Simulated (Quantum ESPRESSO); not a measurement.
Al2Pd: equation of state with r2SCAN

Crystal: Al2Pd.

```
Pd Al
1.0
     0.00000    2.94954    2.94954
     2.94954    0.00000    2.94954
     2.94954    2.94954    0.00000
Pd Al
1 2
Direct
  0.00000 0.00000 0.00000
  0.75000 0.75000 0.75000
  0.25000 0.25000 0.25000
```

The cell comes from a database or a generator and needn't be the stable form of this composition.

```yaml
Program: Quantum ESPRESSO 7.5
Task: equation of state
Functional: r2SCAN
Potentials_or_basis: SG15 PBE 1.2
Cutoff: 1020 eV
Density_cutoff: 4082 eV
k_mesh: 5 × 5 × 5
Occupations: fermi-dirac, width 0.05 eV
Spin: no spin polarisation
Symmetry: off
Mixing_beta: 0.5
Most_SCF_iterations: 120
SCF_threshold: 1e-08 Ry
```

| Property | Result |
| --- | --- |
| Equilibrium volume | 17.21 Å³/atom |
| Bulk modulus | 117 GPa |
| Pressure derivative of the bulk modulus | 4.5 |

Energy against volume, from the lowest point:
| volume (Å³/atom) | energy (meV/atom) |
| --- | --- |
| 16.080 | 30.56 |
| 16.423 | 14.19 |
| 16.765 | 4.23 |
| 17.107 | 0.00 |
| 17.449 | 0.91 |
| 17.791 | 6.45 |
| 18.133 | 16.09 |

All runs of the series together: 25 min on 2 threads of Arm Neoverse V2, with other jobs on the host.

Caveat: the k mesh is coarse (spacing up to 0.37 Å⁻¹), so the values aren't converged; the potentials were made for another functional, which shifts forces and pressure.
